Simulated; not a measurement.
# MnGa4: debugging inputs

The task, for MnGa4: alter the input in ways that users do by mistake, and trace each outcome to its cause.

Program: an electronic-structure code. Level of theory: DFT PBEsol, scalar-relativistic, plane waves, PAW. These are calculated values, not measurements.

2 further runs of the same task are left out: 1 that didn't finish, 1 set aside as unsound or not needed. Runs told in other sessions of the task aren't counted.

**1. Starting point**

Symmetry: Im-3m, No. 229, cubic system. Conventional cell: a = 5.544 Å, b = 5.544 Å, c = 5.544 Å, α = 90.00°, β = 90.00°, γ = 90.00°. Mn (site symmetry m-3m) has 8 Ga at 2.40 Å in its first shell of neighbours. Ga (site symmetry -3m) has 2 Mn at 2.40 Å in its first shell of neighbours.

Coordinates:

```cif
data_structure
_symmetry_space_group_name_H-M 'Im-3m'
_symmetry_Int_Tables_number 229
_cell_length_a 5.5437
_cell_length_b 5.5437
_cell_length_c 5.5437
_cell_angle_alpha 90.000
_cell_angle_beta 90.000
_cell_angle_gamma 90.000
_cell_volume 170.38
loop_
_atom_site_label
_atom_site_type_symbol
_atom_site_symmetry_multiplicity
_atom_site_Wyckoff_symbol
_atom_site_fract_x
_atom_site_fract_y
_atom_site_fract_z
_atom_site_occupancy
Mn1 Mn 2 a 0.00000 0.00000 0.00000 1
Ga1 Ga 8 c 0.25000 0.25000 0.75000 1
```

The structure comes from the Materials Project (structure only); it is used as listed.

**2. The base input**

input.yaml reads:

```yaml
crystal:
  lattice:
    - [-2.77186439, 2.77186439, 2.77186439]
    - [2.77186439, -2.77186439, 2.77186439]
    - [2.77186439, 2.77186439, -2.77186439]
  atoms:
    - { symbol: Mn, position: [0.0, 0.0, 0.0], spin: 0.59 }
    - { symbol: Ga, position: [0.0, 0.0, 0.5] }
    - { symbol: Ga, position: [0.0, 0.5, 0.0] }
    - { symbol: Ga, position: [0.5, 0.0, 0.0] }
    - { symbol: Ga, position: [0.5, 0.5, 0.5] }
basis:
  ecutwfc: 420
kpoints:
  mp_grid: { grid: [10, 10, 10] }
hamiltonian:
  xc: pbesol
scf:
  occupations: { method: gaussian, width: 0.1 }
output:
  forces: true
  stress: true
  eigenvalues: true
  populations: true
  write_density: true
  write_potential: true
  elf: true
  volumetric_format: npy
magnetization:
  spin_polarized: true
```

Its results, from an earlier run: -3768.5026 eV/atom at zero smearing, pressure -1.85 GPa, largest force 0.000 eV/Å, no gap on the mesh, site moments Mn +0.59 μB, in 12 SCF cycles and 51 s.

Besides its fault, a trial may differ from the base in small things (no populations, a cap on cycles, a coarser mesh, a wider smearing) that keep it short.

**3. Trial 1**

Edit input.yaml of step 2 so:

```diff
@@ -6,3 +6,3 @@
   atoms:
-    - { symbol: Mn, position: [0.0, 0.0, 0.0], spin: 0.59 }
+    - { symbol: Mn, position: [0.0, 0.0, 0.0], spin: 0.65 }
     - { symbol: Ga, position: [0.0, 0.0, 0.5] }
@@ -12,3 +12,3 @@
 basis:
-  ecutwfc: 420
+  ecutwfc: 110
 kpoints:
@@ -19,2 +19,3 @@
   occupations: { method: gaussian, width: 0.1 }
+  max_iter: 76
 output:
@@ -24,6 +25,2 @@
   populations: true
-  write_density: true
-  write_potential: true
-  elf: true
-  volumetric_format: npy
 magnetization:
```

The run is started by

```
$ dft run input.yaml --threads 1 --pin off --max-ram 2560MiB --backend cpu --events-out ev --progress --plain --runs-dir out
```

The program printed (excerpt; [...] marks lines left out):

```text
Warning: basis.ecutwfc = 110 eV is below the records' recommended 420 eV, and the density's cutoff is lower with it unless basis.ecutrho_ratio is high enough to keep the records' density cutoff: compare with a run at a higher cutoff
Warning: RAYON_NUM_THREADS=1 ignored (pool sized by the plan → 1); use --threads N
[...]
Pseudopotentials: kind: paw
Pseudopotential: Mn, paw, valence charge 15, recommended cutoff 420 eV (normal), Mn.paw
Pseudopotential: Ga, paw, valence charge 13, recommended cutoff 420 eV (normal), Ga.paw
Functional definition: PBEsol
[...]
Crystal: 5 atoms, lattice volume = 85.188 Å³
Basis set: ecut = 110 eV, 225 PW (Γ), exchange–correlation on 36×36×36 points (8 copies of the dense FFT grid, shifted against one another)
Bands: 41, of which v1, the nominal top of the filled ones, is band 34 counted from 1 (33 counted from 0)
Symmetry: 48 space group operations
Space group: Im-3m (ITA 229), of the structure as read, at distance tolerance 4.4e-5 Å
Magnetic group: BNS 229.140 (UNI 1642), of the structure as read, at distance tolerance 4.4e-5 Å
k-points: 47 of 1000
[...]
Starting moments: Σ|m| = 0.65 μB on 1 of 5 sites
[...]
SCF iter   1: F=—  HF=-18480.708277 eV  |F-HF|=—  |Δ(HF+E_count)|=         —  Δρ=4.65e-1 (↑4.65e-1 ↓4.37e-1)  dr2=3.93e2  dr2_m=4.39e-1  M=0.054 μB ∫|m|=0.160 μB  β_m=0.30  ethr=3.10e-3  ⟨swp⟩=5.3  Hψ=12157  notcnv=0
[...]
SCF iter  15: F=-18135.392960 eV  HF=-18135.392960 eV  |F-HF|=6.10e-9  |Δ(HF+E_count)|=   1.26e-9  Δρ=9.88e-7 (↑9.88e-7 ↓9.83e-7)  dr2=7.01e-9  dr2_m=1.07e-14  M=-0.000 μB ∫|m|=0.000 μB  ethr=5.78e-12  ⟨swp⟩=6.9  Hψ=13087  notcnv=0
[...]
WARN: the starting moments were not kept: the SCF closed with an absolute magnetisation of 2.2e-7 μB, where they sum to 0.65 μB in size (1 site). That is at most 0.1 of that sum. Measured as dr2_m measures the in/out step, that magnetisation stands 1.0e-14 eV from none, at or under the [...]
SCF converged after 15 iterations
Magnetization: -0.0000 μB (33.5000 up, 33.5000 down)
Absolute magnetization: 0.0000 μB (∫|ρ↑−ρ↓|, with the PAW one-centre terms)
Spin contamination: 0.0000 ħ² per cell (⟨S²⟩ above its minimum at these occupations)
Per-site moments (μB) at R_I (Å): [(-1.2619584790102037e-7, 0.990208303254001), (8.686892304110916e-9, 0.990208303254001), (8.686892361421402e-9, 0.990208303254001), (8.68689241542148e-9, 0.990208303254001), (8.686892206268743e-9, 0.990208303254001)]
Free energy (F): -18135.392960 eV
[...]
E sigma→0 (E₀):  -18135.389800 eV
Entropy (-TS):   -0.006320 eV (-1.264 meV/atom)
Fermi energy:    9.903379 eV
[...]
--- Forces (eV/Å), atoms counted from 1 ---
  atom   1  Mn    -0.00000000     0.00000000     0.00000000
  atom   2  Ga     0.00000000    -0.00000000     0.00000000
  atom   3  Ga     0.00000000    -0.00000000     0.00000000
  atom   4  Ga     0.00000000    -0.00000000    -0.00000000
  atom   5  Ga     0.00000000    -0.00000000     0.00000000
[...]
--- Stress (GPa, compression-positive) ---
     -193.205212       0.000000       0.000000
        0.000000    -193.205212       0.000000
       -0.000000       0.000000    -193.205212
  P = ⅓ Tr σ = -193.2052 GPa (-1932.052 kbar)
--- Band table (eV; the first three rows and the last of 94) ---
[...]
--- Löwdin populations: 5 sites ---
  site symbol       q [e]    m [muB]
     0     Mn     13.4499    -0.0000
     1     Ga     12.9785     0.0000
     2     Ga     12.9785     0.0000
     3     Ga     12.9785     0.0000
     4     Ga     12.9785     0.0000
  spilling = 0.024416 (of n_electrons = 67.000000)
```

Wall time 17 s (1 thread of Intel Xeon at 2.50GHz (Skylake/Cascade Lake), shared host); peak memory 0.37 GiB.

**Diagnosis.** The run ends without an error, yet its numbers are not those of the crystal and state that were meant. The fault is a cutoff far under the potentials' need. The plane waves can't represent the pseudo-wavefunctions. It gives an energy at zero smearing 141 eV per atom above the sound run's, a pressure of -193.2 GPa against -1.8 and site moments none over 0.05 μB against Mn +0.59. Remedy: the recommended cutoff.

**4. Trial 2: an altered input**

Edit input.yaml of step 2 so:

```diff
@@ -6,3 +6,3 @@
   atoms:
-    - { symbol: Mn, position: [0.0, 0.0, 0.0], spin: 0.59 }
+    - { symbol: Mn, position: [0.0, 0.0, 0.0], spin: 0.65 }
     - { symbol: Ga, position: [0.0, 0.0, 0.5] }
@@ -24,6 +24,3 @@
   populations: true
-  write_density: true
-  write_potential: true
-  elf: true
-  volumetric_format: npy
+  force: true
 magnetization:
```

The run is started by

```
$ dft run input.yaml --threads 1 --pin off --max-ram 2560MiB --backend cpu --events-out ev --progress --plain --runs-dir out
```

The program printed:

```text
Error: YAML parse error: error: line 25 column 3: unknown field `force`, expected one of write_density, write_potential, write_potential_components, volumetric_format, write_bands, fatbands, populations, hubbard, elf, band_densities, bader, dos, optics, efg, charged_corrections, wannier, polarization, topological_invariants, transmission, current_voltage, crpa, pair_interaction, rpa_energy, embedding, core_levels, xc_energy_on_converged_density, boltztrap, local_orbitals, orbitals, eigenstates, states_by_energy, atomic_orbital_hamiltonian, active_space, given_orbital_levels, support_matrices, forces, stress, cutoff_correction, eigenvalues, band_residual_tolerance, publish_guard_bands
  --> <input>:25:3
   |
23 |   eigenvalues: true
24 |   populations: true
25 |   force: true
   |   ^ unknown field `force`, expected one of write_density, write_potential, write_potential_components, volumetric_format, write_bands, fatbands, populations, hubbard, elf, band_densities, bader, dos, optics, efg, charged_corrections, wannier, polarization, topological_invariants, transmission, current_voltage, crpa, pair_interaction, rpa_energy, embedding, core_levels, xc_energy_on_converged_density, boltztrap, local_orbitals, orbitals, eigenstates, states_by_energy, atomic_orbital_hamiltonian, active_space, given_orbital_levels, support_matrices, forces, stress, cutoff_correction, eigenvalues, band_residual_tolerance, publish_guard_bands
26 | magnetization:
27 |   spin_polarized: true
   |
```

It took 0.05 s on 1 thread of Intel Xeon at 2.50GHz (Skylake/Cascade Lake), shared host; peak memory 0.028 GiB.

**Diagnosis.** The program refused the input before any cycle. The fault is a key that the program doesn't know. The parser takes only the keys that it knows. Remedy: the key removed, its setting being given under the right name.

**5. Results**

| quantity | value |
| --- | --- |
| trial 1 | a cutoff far under the potentials' need: converged, wrong result |
| trial 2 | a key that the program doesn't know: refused |

**Reading.** Of the 2 altered inputs in this session: 1 refused and 1 finished with a wrong result. Those that finish are the dangerous kind: their numbers look like results, and only the log's warnings or a comparison with a sound run give them away. The settings are coarse, so take the values as rough.
